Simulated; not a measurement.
# C6H17NO3Zr: single points with varied inputs

Aim: run C6H17NO3Zr under a spread of inputs, and see what each costs and gives.

Program: an electronic-structure code, Gaussian basis. Level of theory: the settings change from run to run. These are calculated values, not measurements.

## (1) The molecule

The geometry comes from an earlier relaxation with PBE0-D4 in a triple-zeta def2 set; it is a stationary point, not always the lowest conformer. Zr takes a core potential in def2 sets; no spin-orbit term is included.

SMILES `CC[N](C)[Zr]([O]C)([O]C)[O]C`, 28 atoms, charge 0, spin multiplicity 1.

Atoms are counted from 1 here; the program's logs count them from 0.

Bond lengths: C1–C2 1.516 Å, C1–H12 1.095 Å, C1–H13 1.095 Å, C1–H14 1.091 Å, C2–N3 1.442 Å, C2–H15 1.103 Å, C2–H16 1.103 Å, N3–C4 1.443 Å, N3–Zr5 2.057 Å, C4–H17 1.092 Å, C4–H18 1.101 Å, C4–H19 1.101 Å, Zr5–O6 1.929 Å, Zr5–O8 1.934 Å, Zr5–O10 1.934 Å, O6–C7 1.387 Å, C7–H20 1.096 Å, C7–H21 1.096 Å and more. Angles: C2–C1–H12 111.2°, C2–C1–H13 111.2°, C2–C1–H14 110.8°, H12–C1–H13 108.4°, H12–C1–H14 107.5°, H13–C1–H14 107.5°, C1–C2–N3 112.7°, C1–C2–H15 109.1°, C1–C2–H16 109.1°, N3–C2–H15 110.0°, N3–C2–H16 110.0°, H15–C2–H16 105.7°, C2–N3–C4 111.7°, C2–N3–Zr5 125.2°, C4–N3–Zr5 123.1°, N3–C4–H17 110.9°, N3–C4–H18 111.7°, N3–C4–H19 111.7° and more.

## (2) wB97M-V/def2-SVP

This run has high accuracy, the search for lower states set to light.

File in.yaml:

```yaml
crystal:
  periodic: [false, false, false]
  atoms:
    - {symbol: C, position_ang: [-0.181922, -2.311314, 1.178764]}
    - {symbol: C, position_ang: [-1.513442, -1.849227, 0.619173]}
    - {symbol: N, position_ang: [-1.426320, -0.568959, -0.039017]}
    - {symbol: C, position_ang: [-2.704497, -0.149848, -0.562584]}
    - {symbol: Zr, position_ang: [0.288085, 0.551915, -0.226693]}
    - {symbol: O, position_ang: [-0.239677, 2.132913, -1.197204]}
    - {symbol: C, position_ang: [-0.265405, 3.354053, -1.853929]}
    - {symbol: O, position_ang: [0.984729, 1.005629, 1.519708]}
    - {symbol: C, position_ang: [1.431354, 1.178594, 2.817640]}
    - {symbol: O, position_ang: [1.637292, -0.442942, -1.191559]}
    - {symbol: C, position_ang: [2.552787, -1.284195, -1.798444]}
    - {symbol: H, position_ang: [0.565248, -2.419678, 0.386263]}
    - {symbol: H, position_ang: [0.202822, -1.605134, 1.921367]}
    - {symbol: H, position_ang: [-0.283301, -3.280956, 1.669496]}
    - {symbol: H, position_ang: [-2.252470, -1.802943, 1.436778]}
    - {symbol: H, position_ang: [-1.893016, -2.609448, -0.084201]}
    - {symbol: H, position_ang: [-2.623787, 0.820479, -1.057774]}
    - {symbol: H, position_ang: [-3.098213, -0.868418, -1.298007]}
    - {symbol: H, position_ang: [-3.459388, -0.056917, 0.233465]}
    - {symbol: H, position_ang: [0.402426, 3.348084, -2.723151]}
    - {symbol: H, position_ang: [-1.279291, 3.575159, -2.206895]}
    - {symbol: H, position_ang: [0.046242, 4.166571, -1.187396]}
    - {symbol: H, position_ang: [1.209445, 2.190999, 3.175231]}
    - {symbol: H, position_ang: [2.515490, 1.026207, 2.882408]}
    - {symbol: H, position_ang: [0.948180, 0.467415, 3.499929]}
    - {symbol: H, position_ang: [2.240345, -2.333160, -1.716469]}
    - {symbol: H, position_ang: [2.655083, -1.046371, -2.863748]}
    - {symbol: H, position_ang: [3.541191, -1.188478, -1.333152]}
basis:
  gaussian: {orbitals: def2-SVP}
hamiltonian: {xc: {name: wB97M-V}}
accuracy: high
scf: {lower_state_search: light}
output: {forces: true}
```

Started as:

```bash
dft run in.yaml --threads 11 --pin off --events-out ev --progress --plain --max-ram 174080MiB --backend cpu
```

Output (excerpt; [...] marks lines left out):

```text
Functional definition: wB97M-V
  name "wB97M-V"
  cite "Mardirossian & Head-Gordon, J. Chem. Phys. 144, 214110 (2016) doi:10.1063/1.4952647"
  cite "Becke, J. Chem. Phys. 107, 8554 (1997) doi:10.1063/1.475007"
  cite "Vydrov & Van Voorhis, J. Chem. Phys. 133, 244103 (2010) doi:10.1063/1.3521275"
  # Of w^i u^j: cxij and so on, Table III.
[...]
  gx(w, u) = 1 - cx + cx01*u + cx10*w
  gss(w, u) = css00 + css04*u^4 + css10*w + css20*w^2 + css43*w^4*u^3
  gos(w, u) = cos00 + cos10*w + (cos20 + cos21*u)*w^2 + (cos60 + cos61*u)*w^6
[...]
      + integral(e_c_pw_mod_opposite_spin*gos(b97_w_opposite, b97_u_opposite)) + vv10(b, c)
6469 factors; integrals over basis functions are off by at most 1.1e-7 eV
926 factors; integrals over basis functions are off by at most 2.4e-9 eV
[...]
mean field -15396.88326133 eV, -565.8250234715 hartree, gradient 4.7e-8 eV, S^2 0.000000; 0 other end points of the search recorded, 0 dependent functions left out
[...]
reference -15396.88327360 eV, -565.8250239224 hartree; 48, 48 occupied and 208, 208 virtual orbitals, 6469 factors
Total energy: -15396.88327360 eV, -565.8250239224 hartree
Atom 0 at    -0.181922    -2.311314     1.178764 Å, force    -0.107976    -0.005411    -0.022893 eV/Å
Atom 1 at    -1.513442    -1.849227     0.619173 Å, force     0.069720     0.018209     0.006321 eV/Å
Atom 2 at    -1.426320    -0.568959    -0.039017 Å, force     0.109174     0.096765    -0.025548 eV/Å
[...]
Atom 12 at     0.202822    -1.605134     1.921367 Å, force     0.098809     0.182059     0.177903 eV/Å
Atom 13 at    -0.283301    -3.280956     1.669496 Å, force     0.008676    -0.231720     0.125123 eV/Å
Atom 14 at    -2.252470    -1.802943     1.436778 Å, force    -0.159790    -0.023749     0.172349 eV/Å
Atom 15 at    -1.893016    -2.609448    -0.084201 Å, force    -0.090405    -0.180662    -0.123417 eV/Å
Atom 16 at    -2.623787     0.820479    -1.057774 Å, force     0.006725     0.243668    -0.127542 eV/Å
Atom 17 at    -3.098213    -0.868418    -1.298007 Å, force    -0.114330    -0.134831    -0.162181 eV/Å
Atom 18 at    -3.459388    -0.056917     0.233465 Å, force    -0.187615     0.029227     0.147041 eV/Å
Atom 19 at     0.402426     3.348084    -2.723151 Å, force     0.139580     0.035763    -0.204405 eV/Å
Atom 20 at    -1.279291     3.575159    -2.206895 Å, force    -0.205674     0.091158    -0.096442 eV/Å
Atom 21 at     0.046242     4.166571    -1.187396 Å, force     0.064189     0.209297     0.121312 eV/Å
Atom 22 at     1.209445     2.190999     3.175231 Å, force    -0.027445     0.212020     0.122802 eV/Å
Atom 23 at     2.515490     1.026207     2.882408 Å, force     0.240378    -0.023339     0.060361 eV/Å
Atom 24 at     0.948180     0.467415     3.499929 Å, force    -0.084279    -0.146034     0.181018 eV/Å
Atom 25 at     2.240345    -2.333160    -1.716469 Å, force    -0.036594    -0.246261     0.002723 eV/Å
Atom 26 at     2.655083    -1.046371    -2.863748 Å, force     0.056693     0.016327    -0.241894 eV/Å
Atom 27 at     3.541191    -1.188478    -1.333152 Å, force     0.239932    -0.009326     0.073703 eV/Å
Dipole moment:     0.103602    -0.004096     0.028113 e Å
```

It took 54 s on 11 threads of AMD EPYC 7R13, shared host; peak memory 4.1 GiB.

Largest force 0.275 eV/Å, dipole 0.52 D.

## (3) B97M-V/x2c-TZVPPall

Set apart from the defaults: a grid of angular degree 23.

Edit in.yaml of step 2 so:

```diff
@@ -32,6 +32,4 @@
 basis:
-  gaussian: {orbitals: def2-SVP}
-hamiltonian: {xc: {name: wB97M-V}}
-accuracy: high
-scf: {lower_state_search: light}
+  gaussian: {orbitals: x2c-TZVPPall, final_grid: {core_spheres: 8, valence_spheres: 7, degree: 23}}
+hamiltonian: {xc: {name: B97M-V}}
 output: {forces: true}
```

Started as:

```bash
dft run in.yaml --threads 11 --pin off --events-out ev --progress --plain --max-ram 174080MiB --backend cuda --devices 0, --max-vram 75GiB
```

Output (excerpt; [...] marks lines left out):

```text
Functional definition: B97M-V
  name "B97M-V"
  cite "Mardirossian & Head-Gordon, J. Chem. Phys. 142, 074111 (2015) doi:10.1063/1.4907719"
  cite "Becke, J. Chem. Phys. 107, 8554 (1997) doi:10.1063/1.475007"
  cite "Vydrov & Van Voorhis, J. Chem. Phys. 133, 244103 (2010) doi:10.1063/1.3521275"
  # Of w^i u^j: cxij and so on, Table III.
[...]
  gx(w, u) = cx00 + cx01*u + cx02*u^2 + (cx10 + cx11*u)*w
  gss(w, u) = css00 + css02*u^2 + css10*w + (css32*w^3 + css42*w^4)*u^2
  gos(w, u) = cos00 + cos01*u + cos03*u^3 + cos10*w + cos32*w^3*u^2
[...]
      + integral(e_c_pw_mod_opposite_spin*gos(b97_w_opposite, b97_u_opposite)) + vv10(b, c)
3230 factors; their error is unknown
[...]
mean field -112045.70770534 eV, -4117.6038108626 hartree, gradient 3.3e-5 eV, S^2 0.000000; 0 other end points of the search recorded, 0 dependent functions left out
[...]
Atom 18 at    -3.459388    -0.056917     0.233465 Å, force     0.104888    -0.022457    -0.136799 eV/Å
Atom 19 at     0.402426     3.348084    -2.723151 Å, force    -0.141526     0.009817     0.163801 eV/Å
Atom 20 at    -1.279291     3.575159    -2.206895 Å, force     0.201485    -0.038319     0.067099 eV/Å
Atom 21 at     0.046242     4.166571    -1.187396 Å, force    -0.072423    -0.149730    -0.138589 eV/Å
Atom 22 at     1.209445     2.190999     3.175231 Å, force     0.046352    -0.198870    -0.054021 eV/Å
Atom 23 at     2.515490     1.026207     2.882408 Å, force    -0.208432     0.034281     0.007067 eV/Å
Atom 24 at     0.948180     0.467415     3.499929 Å, force     0.097981     0.142059    -0.110982 eV/Å
Atom 25 at     2.240345    -2.333160    -1.716469 Å, force     0.075087     0.185582    -0.024194 eV/Å
Atom 26 at     2.655083    -1.046371    -2.863748 Å, force    -0.011243    -0.056191     0.202383 eV/Å
Atom 27 at     3.541191    -1.188478    -1.333152 Å, force    -0.179186    -0.030055    -0.102973 eV/Å
Dipole moment:     0.088635     0.003445     0.020194 e Å
```

It took 3.9 s on 1 × H100 with 11 threads of AMD EPYC 7R13, shared host; peak host memory 1.3 GiB.

Largest force 0.217 eV/Å, dipole 0.44 D.

## (4) r2SCAN50/cc-pVTZ-DK

Edit in.yaml of step 3 so:

```diff
@@ -32,4 +32,4 @@
 basis:
-  gaussian: {orbitals: x2c-TZVPPall, final_grid: {core_spheres: 8, valence_spheres: 7, degree: 23}}
-hamiltonian: {xc: {name: B97M-V}}
+  gaussian: {orbitals: cc-pVTZ-DK}
+hamiltonian: {xc: {name: r2SCAN50}}
 output: {forces: true}
```

Launched as before.

Output (excerpt; [...] marks lines left out):

```text
Functional definition: r2SCAN50
  name "r2SCAN50"
  cite "Bursch, Neugebauer, Ehlert & Grimme, J. Chem. Phys. 156, 134105 (2022) doi:10.1063/5.0086040"
  cite "Furness, Kaplan, Ning, Perdew & Sun, J. Phys. Chem. Lett. 11, 8208 (2020) doi:10.1021/acs.jpclett.0c02405"
  cite "Furness, Kaplan, Ning, Perdew & Sun, J. Phys. Chem. Lett. 11, 9248 (2020) doi:10.1021/acs.jpclett.0c03077"
  parent r2scan
[...]
3712 factors; their error is unknown
[...]
mean field -112052.22482488 eV, -4117.8433105886 hartree, gradient 5.8e-5 eV, S^2 0.000000; 0 other end points of the search recorded, 0 dependent functions left out
[...]
reference -112052.22483921 eV, -4117.8433111149 hartree; 62, 62 occupied and 553, 553 virtual orbitals, 3712 factors
Total energy: -112052.22483921 eV, -4117.8433111149 hartree
Relativity: scalar
[...]
Atom 18 at    -3.459388    -0.056917     0.233465 Å, force     0.248855    -0.031340    -0.246415 eV/Å
Atom 19 at     0.402426     3.348084    -2.723151 Å, force    -0.219818    -0.015179     0.296920 eV/Å
Atom 20 at    -1.279291     3.575159    -2.206895 Å, force     0.335459    -0.084504     0.122711 eV/Å
Atom 21 at     0.046242     4.166571    -1.187396 Å, force    -0.101985    -0.285712    -0.210959 eV/Å
Atom 22 at     1.209445     2.190999     3.175231 Å, force     0.067945    -0.338681    -0.134179 eV/Å
Atom 23 at     2.515490     1.026207     2.882408 Å, force    -0.367061     0.049354    -0.038953 eV/Å
Atom 24 at     0.948180     0.467415     3.499929 Å, force     0.151395     0.232911    -0.243533 eV/Å
Atom 25 at     2.240345    -2.333160    -1.716469 Å, force     0.088024     0.356297    -0.019382 eV/Å
Atom 26 at     2.655083    -1.046371    -2.863748 Å, force    -0.045154    -0.068789     0.358916 eV/Å
Atom 27 at     3.541191    -1.188478    -1.333152 Å, force    -0.339448    -0.020159    -0.146757 eV/Å
Dipole moment:     0.081105    -0.013554     0.027488 e Å
```

It took 4.5 s on 1 × H100 with 11 threads of AMD EPYC 7R13, shared host; peak host memory 1.6 GiB.

Largest force 0.372 eV/Å, dipole 0.42 D.

## (5) BHLYP/def2-TZVP

Options: finite nuclei, D3(BJ) dispersion.

Edit in.yaml of step 4 so:

```diff
@@ -32,4 +32,3 @@
 basis:
-  gaussian: {orbitals: cc-pVTZ-DK}
-hamiltonian: {xc: {name: r2SCAN50}}
-output: {forces: true}
+  gaussian: {orbitals: def2-TZVP, nuclear_model: gaussian}
+hamiltonian: {xc: {name: BHLYP}, dispersion: d3bj}
```

Launched as before.

Output:

```text
Functional definition: BHLYP
  name "BHLYP"
  cite "Becke, J. Chem. Phys. 98, 1372 (1993) doi:10.1063/1.464304"
  cite "Becke, Phys. Rev. A 38, 3098 (1988) doi:10.1103/PhysRevA.38.3098"
  cite "Lee, Yang & Parr, Phys. Rev. B 37, 785 (1988) doi:10.1103/PhysRevB.37.785"
  parameter a = 0.5
  exchange = (1 - a)*b88_x + a*exact_x
  correlation = lyp_c
3208 factors; their error is unknown
mean field evaluation 1: about -15390.7386 eV, gradient 1.0e2 eV
mean field evaluation 2: about -15373.0867 eV, gradient 1.4e2 eV
mean field evaluation 4: about -15411.1596 eV, gradient 3.8e0 eV
mean field evaluation 8: about -15411.1978 eV, gradient 1.3e-1 eV
mean field evaluation 16: about -15411.2793 eV, gradient 3.7e-4 eV
mean field -15411.27934301 eV, -566.3540697153 hartree, gradient 3.6e-5 eV, S^2 0.000000; 0 other end points of the search recorded, 0 dependent functions left out
reference -15411.27967062 eV, -566.3540817546 hartree; 48, 48 occupied and 404, 404 virtual orbitals, 3208 factors
Total energy: -15412.23647858 eV, -566.3892437988 hartree
```

It took 2 s on 1 × H100 with 11 threads of AMD EPYC 7R13, shared host; peak host memory 0.98 GiB.

## (6) SPW92/def2-TZVPD

This run has relativity set to scalar.

Edit in.yaml of step 5 so:

```diff
@@ -32,3 +32,3 @@
 basis:
-  gaussian: {orbitals: def2-TZVP, nuclear_model: gaussian}
-hamiltonian: {xc: {name: BHLYP}, dispersion: d3bj}
+  gaussian: {orbitals: def2-TZVPD}
+hamiltonian: {xc: {name: SPW92}, pseudopotentials: {relativity: scalar}}
```

Same command.

Output:

```text
Functional definition: SPW92
  name "SPW92"
  cite "Dirac, Proc. Camb. Phil. Soc. 26, 376 (1930) doi:10.1017/S0305004100016108"
  cite "Slater, Phys. Rev. 81, 385 (1951) doi:10.1103/PhysRev.81.385"
  cite "Perdew & Wang, Phys. Rev. B 45, 13244 (1992) doi:10.1103/PhysRevB.45.13244"
  exchange = slater_x
  correlation = pw_c
2963 factors; their error is unknown
mean field evaluation 1: about -15262.7651 eV, gradient 1.5e2 eV
mean field evaluation 2: about -14973.6504 eV, gradient 3.7e2 eV
mean field evaluation 4: about -15306.2281 eV, gradient 3.7e1 eV
mean field evaluation 8: about -15308.7661 eV, gradient 6.6e-1 eV
mean field evaluation 16: about -15308.6785 eV, gradient 6.7e-2 eV
mean field -15308.67848355 eV, -562.5835576755 hartree, gradient 5.1e-5 eV, S^2 0.000000; 0 other end points of the search recorded, 0 dependent functions left out
reference -15308.67856382 eV, -562.5835606253 hartree; 48, 48 occupied and 524, 524 virtual orbitals, 2963 factors
Total energy: -15308.67856382 eV, -562.5835606253 hartree
Relativity: scalar
```

Wall time 2.4 s (1 × H100 with 11 threads of AMD EPYC 7R13, shared host); peak host memory 1.1 GiB.

## (7) BHLYP/def2-TZVPP

This run has D3(BJ) with three-body dispersion.

Edit in.yaml of step 6 so:

```diff
@@ -32,3 +32,4 @@
 basis:
-  gaussian: {orbitals: def2-TZVPD}
-hamiltonian: {xc: {name: SPW92}, pseudopotentials: {relativity: scalar}}
+  gaussian: {orbitals: def2-TZVPP}
+hamiltonian: {xc: {name: BHLYP}, dispersion: d3bjatm}
+output: {forces: true}
```

The command is unchanged.

Output (excerpt; [...] marks lines left out):

```text
Functional definition: BHLYP
  name "BHLYP"
  cite "Becke, J. Chem. Phys. 98, 1372 (1993) doi:10.1063/1.464304"
  cite "Becke, Phys. Rev. A 38, 3098 (1988) doi:10.1103/PhysRevA.38.3098"
  cite "Lee, Yang & Parr, Phys. Rev. B 37, 785 (1988) doi:10.1103/PhysRevB.37.785"
[...]
3439 factors; their error is unknown
[...]
mean field -15411.59790832 eV, -566.3657767744 hartree, gradient 2.9e-5 eV, S^2 0.000000; 0 other end points of the search recorded, 0 dependent functions left out
[...]
reference -15411.59824286 eV, -566.3657890686 hartree; 48, 48 occupied and 556, 556 virtual orbitals, 3439 factors
Total energy: -15412.55144647 eV, -566.4008186552 hartree
Atom 0 at    -0.181922    -2.311314     1.178764 Å, force     0.212241    -0.082056     0.093544 eV/Å
Atom 1 at    -1.513442    -1.849227     0.619173 Å, force    -0.270169    -0.150486     0.015466 eV/Å
[...]
Atom 18 at    -3.459388    -0.056917     0.233465 Å, force     0.232647    -0.027231    -0.239137 eV/Å
Atom 19 at     0.402426     3.348084    -2.723151 Å, force    -0.205144    -0.015142     0.280527 eV/Å
Atom 20 at    -1.279291     3.575159    -2.206895 Å, force     0.317678    -0.077791     0.114999 eV/Å
Atom 21 at     0.046242     4.166571    -1.187396 Å, force    -0.094150    -0.269958    -0.197746 eV/Å
Atom 22 at     1.209445     2.190999     3.175231 Å, force     0.064680    -0.319048    -0.126189 eV/Å
Atom 23 at     2.515490     1.026207     2.882408 Å, force    -0.346132     0.045144    -0.036018 eV/Å
Atom 24 at     0.948180     0.467415     3.499929 Å, force     0.144174     0.217831    -0.233882 eV/Å
Atom 25 at     2.240345    -2.333160    -1.716469 Å, force     0.082270     0.338744    -0.014386 eV/Å
Atom 26 at     2.655083    -1.046371    -2.863748 Å, force    -0.041782    -0.064753     0.338157 eV/Å
Atom 27 at     3.541191    -1.188478    -1.333152 Å, force    -0.319904    -0.020211    -0.137593 eV/Å
Dipole moment:     0.089444    -0.007196     0.026111 e Å
```

Wall time 2.9 s (1 × H100 with 11 threads of AMD EPYC 7R13, shared host); peak host memory 1.4 GiB.

Largest force 0.351 eV/Å, dipole 0.45 D.

## (8) wPBEh/def2-TZVPP

This run has relativity set to scalar.

Edit in.yaml of step 7 so:

```diff
@@ -33,3 +33,3 @@
   gaussian: {orbitals: def2-TZVPP}
-hamiltonian: {xc: {name: BHLYP}, dispersion: d3bjatm}
+hamiltonian: {xc: {name: wPBEh}, pseudopotentials: {relativity: scalar}}
 output: {forces: true}
```

The command is unchanged.

Output (excerpt; [...] marks lines left out):

```text
Functional definition: wPBEh
  name "wPBEh"
  cite "Heyd, Scuseria & Ernzerhof, J. Chem. Phys. 118, 8207 (2003) doi:10.1063/1.1564060"
  cite "Krukau, Vydrov, Izmaylov & Scuseria, J. Chem. Phys. 125, 224106 (2006) doi:10.1063/1.2404663"
  cite "Heyd & Scuseria, J. Chem. Phys. 120, 7274 (2004) doi:10.1063/1.1668634"
  cite "Ernzerhof & Perdew, J. Chem. Phys. 109, 3313 (1998) doi:10.1063/1.476928"
  cite "Perdew, Burke & Ernzerhof, Phys. Rev. Lett. 77, 3865 (1996) doi:10.1103/PhysRevLett.77.3865"
  parent pbe
[...]
3081 factors; their error is unknown
212 factors; integrals over basis functions are off by at most 3.1e-7 eV
[...]
mean field -15413.92722347 eV, -566.4513775274 hartree, gradient 2.1e-5 eV, S^2 0.000000; 0 other end points of the search recorded, 0 dependent functions left out
[...]
Atom 18 at    -3.459388    -0.056917     0.233465 Å, force     0.013582    -0.002904    -0.026249 eV/Å
Atom 19 at     0.402426     3.348084    -2.723151 Å, force    -0.025156     0.007125     0.026665 eV/Å
Atom 20 at    -1.279291     3.575159    -2.206895 Å, force     0.035733     0.000367     0.007981 eV/Å
Atom 21 at     0.046242     4.166571    -1.187396 Å, force    -0.012583    -0.021659    -0.027479 eV/Å
Atom 22 at     1.209445     2.190999     3.175231 Å, force     0.011556    -0.034984    -0.004588 eV/Å
Atom 23 at     2.515490     1.026207     2.882408 Å, force    -0.036977     0.008950     0.006120 eV/Å
Atom 24 at     0.948180     0.467415     3.499929 Å, force     0.021422     0.029266    -0.015849 eV/Å
Atom 25 at     2.240345    -2.333160    -1.716469 Å, force     0.018019     0.031997    -0.008487 eV/Å
Atom 26 at     2.655083    -1.046371    -2.863748 Å, force     0.003064    -0.013057     0.032141 eV/Å
Atom 27 at     3.541191    -1.188478    -1.333152 Å, force    -0.028108    -0.007805    -0.022026 eV/Å
Dipole moment:     0.082082    -0.004842     0.023123 e Å
```

Wall time 3.9 s (1 × H100 with 11 threads of AMD EPYC 7R13, shared host); peak host memory 1.4 GiB.

Largest force 0.059 eV/Å, dipole 0.41 D.

## (9) wB97/x2c-TZVPPall

Set apart from the defaults: a point charge of 2.00 e beside it.

Edit in.yaml of step 8 so:

```diff
@@ -32,4 +32,4 @@
 basis:
-  gaussian: {orbitals: def2-TZVPP}
-hamiltonian: {xc: {name: wPBEh}, pseudopotentials: {relativity: scalar}}
+  gaussian: {orbitals: x2c-TZVPPall, point_charges: [{charge: 2.00, position_ang: [6.523, -0.669, 0.101]}]}
+hamiltonian: {xc: {name: wB97}}
 output: {forces: true}
```

Launched as before.

Output (excerpt; [...] marks lines left out):

```text
Functional definition: wB97
  name "wB97"
  cite "Chai & Head-Gordon, J. Chem. Phys. 128, 084106 (2008) doi:10.1063/1.2834918"
  cite "Becke, J. Chem. Phys. 107, 8554 (1997) doi:10.1063/1.475007"
[...]
  # The coefficients of nought are those of the uniform gas.
[...]
      + integral(e_c_pw_opposite_spin*poly(b97_u_opposite, 1, cos1, cos2, cos3, cos4))
3230 factors; their error is unknown
1014 factors; integrals over basis functions are off by at most 2.0e-5 eV
[...]
mean field -112073.28991861 eV, -4118.6174385046 hartree, gradient 4.0e-5 eV, S^2 0.000000; 0 other end points of the search recorded, 0 dependent functions left out
[...]
reference -112073.28989711 eV, -4118.6174377145 hartree; 62, 62 occupied and 565, 565 virtual orbitals, 3230 factors
Total energy: -112073.28989711 eV, -4118.6174377145 hartree
Relativity: scalar
[...]
Atom 18 at    -3.459388    -0.056917     0.233465 Å, force     0.096732    -0.004054    -0.051905 eV/Å
Atom 19 at     0.402426     3.348084    -2.723151 Å, force    -0.037901    -0.029703     0.023505 eV/Å
Atom 20 at    -1.279291     3.575159    -2.206895 Å, force     0.083372    -0.029007     0.032526 eV/Å
Atom 21 at     0.046242     4.166571    -1.187396 Å, force    -0.032484    -0.056231    -0.007056 eV/Å
Atom 22 at     1.209445     2.190999     3.175231 Å, force     0.046779    -0.072947    -0.007038 eV/Å
Atom 23 at     2.515490     1.026207     2.882408 Å, force     0.115194     0.003640     0.044074 eV/Å
Atom 24 at     0.948180     0.467415     3.499929 Å, force     0.043186     0.036254    -0.031554 eV/Å
Atom 25 at     2.240345    -2.333160    -1.716469 Å, force     0.182849     0.001418     0.071808 eV/Å
Atom 26 at     2.655083    -1.046371    -2.863748 Å, force     0.167759    -0.005963     0.051813 eV/Å
Atom 27 at     3.541191    -1.188478    -1.333152 Å, force     1.047361     0.045451     0.441097 eV/Å
Dipole moment:    -0.899935     0.110764    -0.021366 e Å
```

Wall time 5.5 s (1 × H100 with 11 threads of AMD EPYC 7R13, shared host); peak host memory 1.5 GiB.

Largest force 2.327 eV/Å, dipole 4.36 D.

(Part 1 of 2 ends here.)
